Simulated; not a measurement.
# BeMgH (doublet): correlated methods under varied settings at distance Mg2–H3 = 2.326 Å

What do other methods and options give for BeMgH (doublet) at this geometry, and how long do they take?

Method: the settings change from run to run; program: unnamed code, Gaussian basis.

33 further runs of the same task are left out: 12 for a known fault of the program, 14 that didn't finish, 7 set aside as unsound or not needed.

## (1) The system

The geometry derives from a PBE0/def2-TZVP stationary point (not a proven minimum). One bond is set to the value named and the two fragments are kept rigid.

3 atoms, charge 0, spin multiplicity 2.

Atoms are counted from 1 here; the program's logs count them from 0.

No contacts short enough for the rule that draws bonds.

## (2) CASSCF(1,5)/def2-SVPD

Input file in.yaml:

```yaml
crystal:
  periodic: [false, false, false]
  atoms:
    - {symbol: Be, position_ang: [0.000000, 0.000000, 2.498476]}
    - {symbol: Mg, position_ang: [0.000000, 0.000000, -0.086238]}
    - {symbol: H, position_ang: [0.000000, 0.000000, -2.412238]}
basis:
  gaussian: {orbitals: def2-SVPD}
magnetization: {spin_polarized: false, initial_magnetization: 1}
correlation: {active_space: {window: {electrons: 1, orbitals: 5}, states: [{multiplicity: 2, weights: [1, 1, 1, 0.5]}], root: 3}}
output: {forces: true}
```

Started as:

```bash
$ dft run in.yaml --threads 1 --pin off --events-out ev --progress --plain --max-ram 2393MiB
```

The program printed:

```text
Functional definition: HF
  name "HF"
  cite "Fock, Z. Phys. 61, 126 (1930) doi:10.1007/BF01340294"
  parent pbe
  exchange = exact_x
  correlation = 0
683 factors; integrals over basis functions are off by at most 2.2e-7 eV
mean field evaluation 1: about -5838.5139 eV, gradient 7.2e0 eV
mean field evaluation 2: about -5838.5467 eV, gradient 7.4e0 eV
mean field evaluation 4: about -5839.7351 eV, gradient 2.1e0 eV
mean field evaluation 8: about -5840.1439 eV, gradient 6.4e-1 eV
mean field evaluation 16: about -5840.1620 eV, gradient 6.5e-6 eV
mean field evaluation 32: about -5839.4830 eV, gradient 2.2e0 eV
mean field -5840.16197357 eV, -214.6219939246 hartree, gradient 6.5e-6 eV, S^2 0.750000; 4 other end points of the search recorded, 0 dependent functions left out
reference -5840.16197357 eV, -214.6219939246 hartree; 9, 8 occupied and 32, 33 virtual orbitals, 683 factors
state -5840.00130738 eV, -214.6160895513 hartree
state -5838.91223772 eV, -214.5760669795 hartree
state -5838.91223772 eV, -214.5760669795 hartree
state -5836.25891802 eV, -214.4785592787 hartree
the calculation of the forces begins
Total energy: -5836.25891802 eV, -214.4785592787 hartree
Atom 0 at     0.000000     0.000000     2.498476 Å, force     0.000000    -0.000000     0.820642 eV/Å
Atom 1 at     0.000000     0.000000    -0.086238 Å, force    -0.000001     0.000000    -2.493267 eV/Å
Atom 2 at     0.000000     0.000000    -2.412238 Å, force     0.000000    -0.000000     1.672625 eV/Å
Dipole moment:     0.000000    -0.000000     1.376233 e Å
```

Run time: 1.5 s. Hardware: 1 thread of AMD EPYC 7B13, shared host.

From the report: 5 determinants; active occupations (of the averaged states) 0.29, 0.29, 0.29, 0.14, 0.00.

## (3) MRCISD+Q(5,7)/STO-3G

Input file in.yaml:

```yaml
crystal:
  periodic: [false, false, false]
  atoms:
    - {symbol: Be, position_ang: [0.000000, 0.000000, 2.498476]}
    - {symbol: Mg, position_ang: [0.000000, 0.000000, -0.086238]}
    - {symbol: H, position_ang: [0.000000, 0.000000, -2.412238]}
basis:
  gaussian: {orbitals: STO-3G}
magnetization: {spin_polarized: false, initial_magnetization: 1}
correlation: {method: fic_mrcisd_q, electrons: outside_noble_gas, active_space: {window: {electrons: 5, orbitals: 7}, states: [{multiplicity: 2, weights: [1, 1]}], root: 0}}
```

Launched as before.

The program printed:

```text
Functional definition: HF
  name "HF"
  cite "Fock, Z. Phys. 61, 126 (1930) doi:10.1007/BF01340294"
  parent pbe
  exchange = exact_x
  correlation = 0
228 factors; integrals over basis functions are off by at most 9.5e-8 eV
mean field evaluation 1: about -5764.5068 eV, gradient 1.1e1 eV
mean field evaluation 2: about -5764.5175 eV, gradient 1.1e1 eV
mean field evaluation 4: about -5765.7442 eV, gradient 2.1e0 eV
mean field evaluation 8: about -5765.5515 eV, gradient 2.1e0 eV
mean field evaluation 16: about -5766.5087 eV, gradient 3.8e-3 eV
mean field -5766.50867423 eV, -211.9152850979 hartree, gradient 1.9e-6 eV, S^2 0.750000; 0 other end points of the search recorded, 0 dependent functions left out
reference -5766.50867423 eV, -211.9152850979 hartree; 9, 8 occupied and 6, 7 virtual orbitals, 228 factors
state -5768.56112347 eV, -211.9907112163 hartree
state -5766.85947314 eV, -211.9281767202 hartree
contracted CI cycle   1: correlation 0.00000000 eV, 0.0000000000 hartree, residual 1.76e0 eV
contracted CI cycle   2: correlation -0.13403452 eV, -0.0049256779 hartree, residual 4.11e-1 eV
contracted CI cycle   3: correlation -0.14030763 eV, -0.0051562101 hartree, residual 8.67e-2 eV
contracted CI cycle   4: correlation -0.14053604 eV, -0.0051646042 hartree, residual 1.78e-2 eV
contracted CI cycle   5: correlation -0.14054485 eV, -0.0051649280 hartree, residual 2.70e-3 eV
contracted CI cycle   6: correlation -0.14054506 eV, -0.0051649358 hartree, residual 6.16e-4 eV
state -5768.56112347 eV, -211.9907112163 hartree; corrected -5768.70259927 eV, -211.9959103562 hartree
contracted CI cycle   1: correlation 0.00000000 eV, 0.0000000000 hartree, residual 1.70e0 eV
contracted CI cycle   2: correlation -0.13743574 eV, -0.0050506702 hartree, residual 5.09e-1 eV
contracted CI cycle   3: correlation -0.14867267 eV, -0.0054636199 hartree, residual 1.07e-1 eV
contracted CI cycle   4: correlation -0.14914926 eV, -0.0054811343 hartree, residual 3.22e-2 eV
contracted CI cycle   5: correlation -0.14919550 eV, -0.0054828337 hartree, residual 7.85e-3 eV
contracted CI cycle   6: correlation -0.14919792 eV, -0.0054829223 hartree, residual 1.91e-3 eV
contracted CI cycle   7: correlation -0.14919803 eV, -0.0054829264 hartree, residual 3.06e-4 eV
state -5766.85947314 eV, -211.9281767202 hartree; corrected -5767.01019387 eV, -211.9337156049 hartree
Total energy: -5768.70259927 eV, -211.9959103562 hartree
```

Run time: 2.1 s. Hardware: 1 thread of AMD EPYC 7B13, shared host.

From the report: 205 determinants; active occupations (of the averaged states) 1.91, 1.78, 0.60, 0.53, 0.14, 0.04, 0.01.

## (4) CCSD on ROHF/6-31G

Input file in.yaml:

```yaml
crystal:
  periodic: [false, false, false]
  atoms:
    - {symbol: Be, position_ang: [0.000000, 0.000000, 2.498476]}
    - {symbol: Mg, position_ang: [0.000000, 0.000000, -0.086238]}
    - {symbol: H, position_ang: [0.000000, 0.000000, -2.412238]}
basis:
  gaussian: {orbitals: 6-31G}
magnetization: {spin_polarized: false, initial_magnetization: 1}
correlation: {method: ccsd, electrons: outside_noble_gas}
```

The command is unchanged.

The program printed:

```text
Functional definition: HF
  name "HF"
  cite "Fock, Z. Phys. 61, 126 (1930) doi:10.1007/BF01340294"
  parent pbe
  exchange = exact_x
  correlation = 0
289 factors; integrals over basis functions are off by at most 2.4e-4 eV
mean field evaluation 1: about -5840.4158 eV, gradient 6.9e0 eV
mean field evaluation 2: about -5840.4298 eV, gradient 7.0e0 eV
mean field evaluation 4: about -5841.5058 eV, gradient 2.0e0 eV
mean field evaluation 8: about -5841.9883 eV, gradient 1.7e-1 eV
mean field evaluation 16: about -5841.4715 eV, gradient 2.0e0 eV
mean field evaluation 32: about -5841.3207 eV, gradient 1.7e0 eV
mean field evaluation 64: about -5840.6170 eV, gradient 3.6e-2 eV
mean field evaluation 96: about -5837.7814 eV, gradient 2.9e-2 eV
mean field evaluation 128: about -5840.6138 eV, gradient 3.0e-1 eV
mean field evaluation 160: about -5839.2635 eV, gradient 6.3e0 eV
mean field evaluation 192: about -5840.5159 eV, gradient 2.1e0 eV
mean field evaluation 224: about -5838.1540 eV, gradient 1.7e-3 eV
mean field evaluation 256: about -5840.6170 eV, gradient 2.9e-6 eV
mean field -5841.98537252 eV, -214.6890026002 hartree, gradient 4.5e-6 eV, S^2 0.750000; 7 other end points of the search recorded, 0 dependent functions left out
mean field evaluation 288: about -5840.8892 eV, gradient 3.9e-2 eV
determinant -5841.98537252 eV, -214.6890026002 hartree, with singles and doubles -5843.67655868 eV, -214.7511525453 hartree
determinant -5840.61702119 eV, -214.6387166162 hartree, with singles and doubles -5842.47522550 eV, -214.7070043651 hartree
6 core orbitals not correlated: weight in the atoms' cores, before any rotation towards them, 1.000 or more for the frozen orbitals, at most 0.000 for the correlated occupied ones
reference -5841.98537252 eV, -214.6890026002 hartree; 3, 2 occupied and 15, 16 virtual orbitals, 289 factors
second order -0.94997692 eV of doubles, -0.01782373 eV of singles
cycle   1  -1.69055876 eV  change    6.3e-4 eV  update   3.7e-3
cycle   2  -1.69057455 eV  change   -1.6e-5 eV  update   2.8e-3
cycle   3  -1.69096904 eV  change   -3.9e-4 eV  update   2.0e-3
cycle   4  -1.69211446 eV  change   -1.1e-3 eV  update   9.2e-4
cycle   5  -1.69337499 eV  change   -1.3e-3 eV  update   4.5e-4
cycle   6  -1.69405525 eV  change   -6.8e-4 eV  update   1.7e-4
cycle   7  -1.69421961 eV  change   -1.6e-4 eV  update   4.8e-5
cycle   8  -1.69423640 eV  change   -1.7e-5 eV  update   2.0e-5
cycle   9  -1.69423339 eV  change    3.0e-6 eV  update   9.8e-6
cycle  10  -1.69423289 eV  change    5.0e-7 eV  update   4.2e-6
Total energy: -5843.67960541 eV, -214.7512645106 hartree
```

Run time: 0.92 s. Hardware: 1 thread of AMD EPYC 7B13, shared host.

From the report: correlation -1.6942 eV; T1 0.066; largest double amplitude 0.12.

## (5) BCCD on ROHF/6-31G

Changes to in.yaml since step 4:

```diff
@@ -7,4 +7,6 @@
 basis:
-  gaussian: {orbitals: 6-31G}
+  gaussian: {orbitals: 6-31G, fitting: {mean_field: def2-universal-jkfit}}
 magnetization: {spin_polarized: false, initial_magnetization: 1}
-correlation: {method: ccsd, electrons: outside_noble_gas}
+correlation: {method: bccd, electrons: all}
+accuracy: high
+scf: {lower_state_search: light}
```

Launched as before.

The program printed:

```text
Functional definition: HF
  name "HF"
  cite "Fock, Z. Phys. 61, 126 (1930) doi:10.1007/BF01340294"
  parent pbe
  exchange = exact_x
  correlation = 0
181 factors; integrals over basis functions are off by at most 1.6e-1 eV
mean field evaluation 1: about -5840.4382 eV, gradient 6.9e0 eV
mean field evaluation 2: about -5841.2141 eV, gradient 3.2e0 eV
mean field evaluation 4: about -5841.7933 eV, gradient 1.5e0 eV
mean field evaluation 8: about -5841.9859 eV, gradient 1.1e-3 eV
mean field evaluation 16: about -5841.9852 eV, gradient 1.6e-1 eV
mean field evaluation 32: about -5841.9851 eV, gradient 1.9e-1 eV
mean field evaluation 64: about -5837.1730 eV, gradient 6.9e0 eV
mean field evaluation 96: about -5840.6139 eV, gradient 3.0e-1 eV
mean field evaluation 128: about -5838.0398 eV, gradient 1.0e0 eV
mean field evaluation 160: about -5837.7815 eV, gradient 2.2e-2 eV
mean field evaluation 192: about -5838.0511 eV, gradient 2.4e-1 eV
mean field -5841.98586976 eV, -214.6890208736 hartree, gradient 6.9e-8 eV, S^2 0.750000; 7 other end points of the search recorded, 0 dependent functions left out
mean field evaluation 224: about -5840.8855 eV, gradient 1.9e-1 eV
determinant -5841.98586976 eV, -214.6890208736 hartree, with singles and doubles -5843.77700124 eV, -214.7548437413 hartree
determinant -5840.61728790 eV, -214.6387264178 hartree, with singles and doubles -5842.57506464 eV, -214.7106733859 hartree
reference -5841.98586976 eV, -214.6890208736 hartree; 9, 8 occupied and 15, 16 virtual orbitals, 181 factors
second order -1.05302400 eV of doubles, -0.01786916 eV of singles
cycle   1  -1.81772726 eV  change   -2.7e-2 eV  update   1.8e-2
cycle   2  -1.81119305 eV  change    6.5e-3 eV  update   9.8e-3
cycle   3  -1.80673737 eV  change    4.5e-3 eV  update   7.0e-3
cycle   4  -1.80777150 eV  change   -1.0e-3 eV  update   4.1e-3
cycle   5  -1.81099666 eV  change   -3.2e-3 eV  update   2.3e-3
cycle   6  -1.81267523 eV  change   -1.7e-3 eV  update   9.9e-4
cycle   7  -1.81344444 eV  change   -7.7e-4 eV  update   4.3e-4
cycle   8  -1.81372366 eV  change   -2.8e-4 eV  update   2.1e-4
cycle   9  -1.81375353 eV  change   -3.0e-5 eV  update   1.1e-4
cycle  10  -1.81376548 eV  change   -1.2e-5 eV  update   5.3e-5
cycle  11  -1.81378442 eV  change   -1.9e-5 eV  update   2.4e-5
cycle  12  -1.81379621 eV  change   -1.2e-5 eV  update   1.0e-5
cycle  13  -1.81379744 eV  change   -1.2e-6 eV  update   3.6e-6
cycle  14  -1.81379693 eV  change    5.0e-7 eV  update   1.6e-6
cycle  15  -1.81379687 eV  change    6.5e-8 eV  update   8.3e-7
cycle  16  -1.81379696 eV  change   -8.8e-8 eV  update   5.4e-7
cycle  17  -1.81379704 eV  change   -8.4e-8 eV  update   3.6e-7
cycle  18  -1.81379709 eV  change   -4.7e-8 eV  update   2.3e-7
cycle  19  -1.81379701 eV  change    7.9e-8 eV  update   1.4e-7
cycle  20  -1.81379693 eV  change    7.6e-8 eV  update   9.2e-8
cycle  21  -1.81379694 eV  change   -4.9e-9 eV  update   6.6e-8
cycle  22  -1.81379683 eV  change    1.1e-7 eV  update   5.0e-8
cycle  23  -1.81379687 eV  change   -4.4e-8 eV  update   6.5e-8
cycle  24  -1.81379685 eV  change    2.1e-8 eV  update   3.2e-8
cycle  25  -1.81379685 eV  change  -3.9e-10 eV  update   1.4e-8
cycle  26  -1.81379685 eV  change  -1.3e-10 eV  update   5.2e-9
cycle  27  -1.81379685 eV  change  -4.1e-10 eV  update   2.7e-9
cycle  28  -1.81379686 eV  change   -1.2e-9 eV  update   1.6e-9
cycle  29  -1.81379686 eV  change   -2.0e-9 eV  update   1.1e-9
cycle  30  -1.81379686 eV  change  -5.1e-10 eV  update  3.9e-10
Total energy: -5843.79966662 eV, -214.7556766787 hartree
```

Run time: 1.6 s. Hardware: 1 thread of AMD EPYC 7B13, shared host.

From the report: correlation -1.8138 eV; largest double amplitude 0.11.

## (6) NEVPT4(SD)(1,6)/6-31G*

Input file in.yaml:

```yaml
crystal:
  periodic: [false, false, false]
  atoms:
    - {symbol: Be, position_ang: [0.000000, 0.000000, 2.498476]}
    - {symbol: Mg, position_ang: [0.000000, 0.000000, -0.086238]}
    - {symbol: H, position_ang: [0.000000, 0.000000, -2.412238]}
basis:
  gaussian: {orbitals: "6-31G*"}
magnetization: {spin_polarized: false, initial_magnetization: 1}
correlation: {method: fic_nevpt4_sd, electrons: outside_noble_gas, active_space: {window: {electrons: 1, orbitals: 6}, states: [{multiplicity: 2, weights: [1, 1, 1, 1]}], root: 1}}
accuracy: high
scf: {lower_state_search: full}
```

Same command.

The program printed:

```text
Functional definition: HF
  name "HF"
  cite "Fock, Z. Phys. 61, 126 (1930) doi:10.1007/BF01340294"
  parent pbe
  exchange = exact_x
  correlation = 0
628 factors; integrals over basis functions are off by at most 3.6e-9 eV
mean field evaluation 1: about -5840.4630 eV, gradient 7.1e0 eV
mean field evaluation 2: about -5840.4916 eV, gradient 7.2e0 eV
mean field evaluation 4: about -5841.5968 eV, gradient 2.1e0 eV
mean field evaluation 8: about -5842.0668 eV, gradient 9.0e-1 eV
mean field evaluation 16: about -5842.1006 eV, gradient 2.8e-8 eV
mean field evaluation 32: about -5840.7668 eV, gradient 2.0e-7 eV
mean field evaluation 64: about -5840.7463 eV, gradient 1.4e-1 eV
mean field -5842.10061701 eV, -214.6932377572 hartree, gradient 1.4e-8 eV, S^2 0.750000; 7 other end points of the search recorded, 0 dependent functions left out
reference -5842.10061701 eV, -214.6932377572 hartree; 9, 8 occupied and 27, 28 virtual orbitals, 628 factors
state -5841.87784030 eV, -214.6850508641 hartree
state -5840.75830861 eV, -214.6439088331 hartree
state -5840.75830861 eV, -214.6439088331 hartree
state -5838.16401260 eV, -214.5485702132 hartree
state -5841.87784030 eV, -214.6850508641 hartree; corrected -5844.02216671 eV, -214.7638534062 hartree
state -5840.75830861 eV, -214.6439088331 hartree; corrected -5842.84875417 eV, -214.7207312906 hartree
state -5840.75830861 eV, -214.6439088331 hartree; corrected -5842.84875417 eV, -214.7207312906 hartree
state -5838.16401260 eV, -214.5485702132 hartree; corrected -5840.91119752 eV, -214.6495273970 hartree
WARN: 2 active orbitals are nearly empty or full. The corrections depend on them more than the energy does, and are more stable in an active space without them
Total energy: -5842.84875417 eV, -214.7207312906 hartree
```

Wall time 2.9 s (1 thread of AMD EPYC 7B13, shared host).

From the report: 2 determinants; active occupations (of the averaged states) 0.25, 0.25, 0.25, 0.25, 0.00, 0.00. The report marks this result as in doubt.

(Continued in part 2 of 2.)
